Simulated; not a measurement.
# The first electron to leave Fr

Fr stands in [Rn] 7s1. From which sub-shell is an electron easiest to take? Each removal is a run of its own. The parent's configuration is the lowest that an earlier search found at this level.

The numbers are computed with a radial shooting solver on a logarithmic mesh, Libxc functionals (Dirac Kohn-Sham, PBE, spin-unpolarised, spherical densities, finite nucleus), except any that are marked as measured or tabulated.

3 further runs of the same task are left out: 3 set aside as unsound or not needed.

**Measured values to compare with.**

From NIST: ionisation energy of Fr 4.07274 eV.

How close the calculation comes is told below.

### Step 1. The system

```
element            : francium (Z = 87)
charge             : 0
electrons          : 87
configuration      : [Rn] 7s1
nuclear rms radius : 5.6951 fm
```

In the logs a row gives level, spin channel, occupation and eigenvalue; Etot, Ekin, Encl (electron-nucleus), Eh (Hartree) and Exc are energies, all in hartree; err is the last residual, it the number of iterations.

A shell typed twice in an input gives the lower j, then the higher j.

### Step 2. The parent, Fr

Input:

```text
Z 87
configuration [Rn] 7s1
relativity Dirac
functional pbe,pbe
spin unpolarised
j_filling energy
nucleus finite rms 5.6951 fm
c 137.035999084
```

Output:

```text
1s1/2   1   2.0000       -3715.37970477
2s1/2   1   2.0000        -679.05691656
2p1/2   1   2.0000        -654.01537757
2p3/2   1   4.0000        -547.12080547
3s1/2   1   2.0000        -167.47094428
3p1/2   1   2.0000        -156.00870154
3p3/2   1   4.0000        -131.75432878
3d3/2   1   4.0000        -113.06761889
3d5/2   1   6.0000        -108.01261040
4s1/2   1   2.0000         -40.50348681
4p1/2   1   2.0000         -35.41296140
4p3/2   1   4.0000         -29.27762693
4d3/2   1   4.0000         -21.02124056
4d5/2   1   6.0000         -19.87950751
4f5/2   1   6.0000          -9.08730270
4f7/2   1   8.0000          -8.80731466
5s1/2   1   2.0000          -8.10319006
5p1/2   1   2.0000          -6.23206022
5p3/2   1   4.0000          -4.91825013
5d3/2   1   4.0000          -2.21291873
5d5/2   1   6.0000          -2.03054418
6s1/2   1   2.0000          -1.03694361
6p1/2   1   2.0000          -0.57170004
6p3/2   1   4.0000          -0.40458841
7s1/2   1   1.0000          -0.07975162
Etot -24318.38992269352
Ekin 28950.206575946424
Encl -62056.60883680756
Eh 9220.856705240803
Exc -432.8443670731891
err 1.2483947348460298e-08
it 15
```

The top filled level is 7s1/2, -2.170 eV.

Radial moments (bohr):

```csv
level,occupation,energy (eV),<r>,outermost maximum (interpolated),90 % within,nodes
5p1/2,2,-169.58,0.7894,0.731,1.13,3
5p3/2,4,-133.83,0.8719,0.804,1.25,3
5d3/2,4,-60.217,1.017,0.893,1.50,2
5d5/2,6,-55.254,1.049,0.919,1.55,2
6s1/2,2,-28.217,1.768,1.58,2.54,5
6p1/2,2,-15.557,2.056,1.78,3.01,4
6p3/2,4,-11.009,2.353,2.01,3.46,4
7s1/2,1,-2.170,5.523,4.61,8.23,6
```

The radial density on a logarithmic grid:

```
r (bohr)  4πr²ρ (e/bohr)
0.000802           12.55
 0.00132           24.83
 0.00215           45.77
 0.00352           77.54
 0.00579           112.9
 0.00943           131.1
  0.0155           120.1
  0.0254           124.0
  0.0414           164.0
  0.0680           140.1
   0.112           153.6
   0.182           114.8
   0.299           109.3
   0.491           57.45
   0.799           30.26
    1.31           11.38
    2.15           4.651
    3.51          0.9194
    5.76          0.2072
    9.47         0.03005
```

### Step 3. Remove 7s1/2: [Rn]

Changes since step 2:

```diff
@@ -1,3 +1,3 @@
 Z 87
-configuration [Rn] 7s1
+configuration [Rn]
 relativity Dirac
```

Output:

```text
1s1/2   1   2.0000       -3715.57462756
2s1/2   1   2.0000        -679.25168205
2p1/2   1   2.0000        -654.21012910
2p3/2   1   4.0000        -547.31555217
3s1/2   1   2.0000        -167.66571373
3p1/2   1   2.0000        -156.20346929
3p3/2   1   4.0000        -131.94909335
3d3/2   1   4.0000        -113.26238376
3d5/2   1   6.0000        -108.20737553
4s1/2   1   2.0000         -40.69822074
4p1/2   1   2.0000         -35.60769295
4p3/2   1   4.0000         -29.47234409
4d3/2   1   4.0000         -21.21595378
4d5/2   1   6.0000         -20.07421613
4f5/2   1   6.0000          -9.28201077
4f7/2   1   8.0000          -9.00202052
5s1/2   1   2.0000          -8.29773308
5p1/2   1   2.0000          -6.42656273
5p3/2   1   4.0000          -5.11266503
5d3/2   1   4.0000          -2.40715254
5d5/2   1   6.0000          -2.22474231
6s1/2   1   2.0000          -1.23046513
6p1/2   1   2.0000          -0.76388021
6p3/2   1   4.0000          -0.59449561
Etot -24318.241821826337
Ekin 28950.01790244429
Encl -62039.56518072105
Eh 9204.045081085229
Exc -432.73962463480495
err 4.063172566077282e-09
it 14
```

E − E(parent) = 4.030 eV.

### Step 4. Remove 6p3/2: [Hg] 6p(1/2: 2, 3/2: 3) 7s1

Changes since step 3:

```diff
@@ -1,3 +1,3 @@
 Z 87
-configuration [Rn]
+configuration [Hg] 6p2 6p3 7s1
 relativity Dirac
```

Output:

```text
1s1/2   1   2.0000       -3715.73075203
2s1/2   1   2.0000        -679.40702965
2p1/2   1   2.0000        -654.36579343
2p3/2   1   4.0000        -547.47102091
3s1/2   1   2.0000        -167.82025171
3p1/2   1   2.0000        -156.35808376
3p3/2   1   4.0000        -132.10362509
3d3/2   1   4.0000        -113.41697648
3d5/2   1   6.0000        -108.36193716
4s1/2   1   2.0000         -40.85212356
4p1/2   1   2.0000         -35.76161003
4p3/2   1   4.0000         -29.62615225
4d3/2   1   4.0000         -21.36974896
4d5/2   1   6.0000         -20.22797240
4f5/2   1   6.0000          -9.43571526
4f7/2   1   8.0000          -9.15570372
5s1/2   1   2.0000          -8.44967899
5p1/2   1   2.0000          -6.57836095
5p3/2   1   4.0000          -5.26410265
5d3/2   1   4.0000          -2.55744501
5d5/2   1   6.0000          -2.37468453
6s1/2   1   2.0000          -1.36169750
6p1/2   1   2.0000          -0.88340123
6p3/2   1   3.0000          -0.70252303
7s1/2   1   1.0000          -0.27280700
Etot -24317.839978572276
Ekin 28949.823187204696
Encl -62026.232807320775
Eh 9191.09601965101
Exc -432.52637810720586
err 9.063871324128208e-09
it 15
```

E − E(parent) = 14.965 eV.

### Step 5. Remove 6p1/2: [Hg] 6p(1/2: 1, 3/2: 4) 7s1

Changes since step 4:

```diff
@@ -1,3 +1,3 @@
 Z 87
-configuration [Hg] 6p2 6p3 7s1
+configuration [Hg] 6p1 6p4 7s1
 relativity Dirac
```

Output:

```text
1s1/2   1   2.0000       -3715.76845890
2s1/2   1   2.0000        -679.44151966
2p1/2   1   2.0000        -654.40051586
2p3/2   1   4.0000        -547.50541666
3s1/2   1   2.0000        -167.85413730
3p1/2   1   2.0000        -156.39200060
3p3/2   1   4.0000        -132.13746040
3d3/2   1   4.0000        -113.45076680
3d5/2   1   6.0000        -108.39571269
4s1/2   1   2.0000         -40.88569273
4p1/2   1   2.0000         -35.79516352
4p3/2   1   4.0000         -29.65963617
4d3/2   1   4.0000         -21.40317509
4d5/2   1   6.0000         -20.26137415
4f5/2   1   6.0000          -9.46908119
4f7/2   1   8.0000          -9.18905916
5s1/2   1   2.0000          -8.48247556
5p1/2   1   2.0000          -6.61102436
5p3/2   1   4.0000          -5.29642951
5d3/2   1   4.0000          -2.58828784
5d5/2   1   6.0000          -2.40516959
6s1/2   1   2.0000          -1.38171323
6p1/2   1   1.0000          -0.90034892
6p3/2   1   4.0000          -0.71678840
7s1/2   1   1.0000          -0.27558465
Etot -24317.6577554463
Ekin 28949.14519091783
Encl -62022.68631752109
Eh 9188.366442371129
Exc -432.4830712141695
err 1.4859177669854724e-08
it 14
```

E − E(parent) = 19.923 eV.

### Step 6. Remove 6s1/2: [Xe] 4f14 5d10 6s1 6p6 7s1

Changes since step 5:

```diff
@@ -1,3 +1,3 @@
 Z 87
-configuration [Hg] 6p1 6p4 7s1
+configuration [Xe] 4f14 5d10 6s1 6p6 7s1
 relativity Dirac
```

Output:

```text
1s1/2   1   2.0000       -3715.80700319
2s1/2   1   2.0000        -679.48028837
2p1/2   1   2.0000        -654.43893263
2p3/2   1   4.0000        -547.54401388
3s1/2   1   2.0000        -167.89375993
3p1/2   1   2.0000        -156.43155471
3p3/2   1   4.0000        -132.17707949
3d3/2   1   4.0000        -113.49033734
3d5/2   1   6.0000        -108.43531468
4s1/2   1   2.0000         -40.92544669
4p1/2   1   2.0000         -35.83489651
4p3/2   1   4.0000         -29.69928137
4d3/2   1   4.0000         -21.44280110
4d5/2   1   6.0000         -20.30097174
4f5/2   1   6.0000          -9.50870202
4f7/2   1   8.0000          -9.22866628
5s1/2   1   2.0000          -8.52083514
5p1/2   1   2.0000          -6.64902600
5p3/2   1   4.0000          -5.33359158
5d3/2   1   4.0000          -2.62293733
5d5/2   1   6.0000          -2.43923501
6s1/2   1   1.0000          -1.40165019
6p1/2   1   2.0000          -0.91677373
6p3/2   1   4.0000          -0.73021228
7s1/2   1   1.0000          -0.27740607
Etot -24317.17462675748
Ekin 28948.41553882244
Encl -62018.387617033586
Eh 9185.22739036884
Exc -432.42993891517585
err 1.3990937560724731e-08
it 14
```

E − E(parent) = 33.070 eV.

### Step 7. Summary of results

```csv
case,final configuration,Δ-SCF (eV),−ε of the level emptied (eV)
remove 7s1/2,[Rn],4.030,2.170
remove 6p3/2,"[Hg] 6p(1/2: 2, 3/2: 3) 7s1",14.965,11.009
remove 6p1/2,"[Hg] 6p(1/2: 1, 3/2: 4) 7s1",19.923,15.557
remove 6s1/2,[Xe] 4f14 5d10 6s1 6p6 7s1,33.070,28.217
```

**Reading.** The 7s1/2 electron leaves first, at 4.030 eV; the next cheapest, 6p3/2, costs 14.965 eV. 7s1/2 is also the highest occupied level of the parent. NIST lists 4.073 eV (measured), between the same two configurations. Spin polarisation and multiplet splitting are left out, so open shells lie too high by an amount that depends on their filling.

Cost: 5 timed runs behind this needed 0.22 to 5.2 s of wall time each (median 0.23 s), on one thread (processor not recorded).
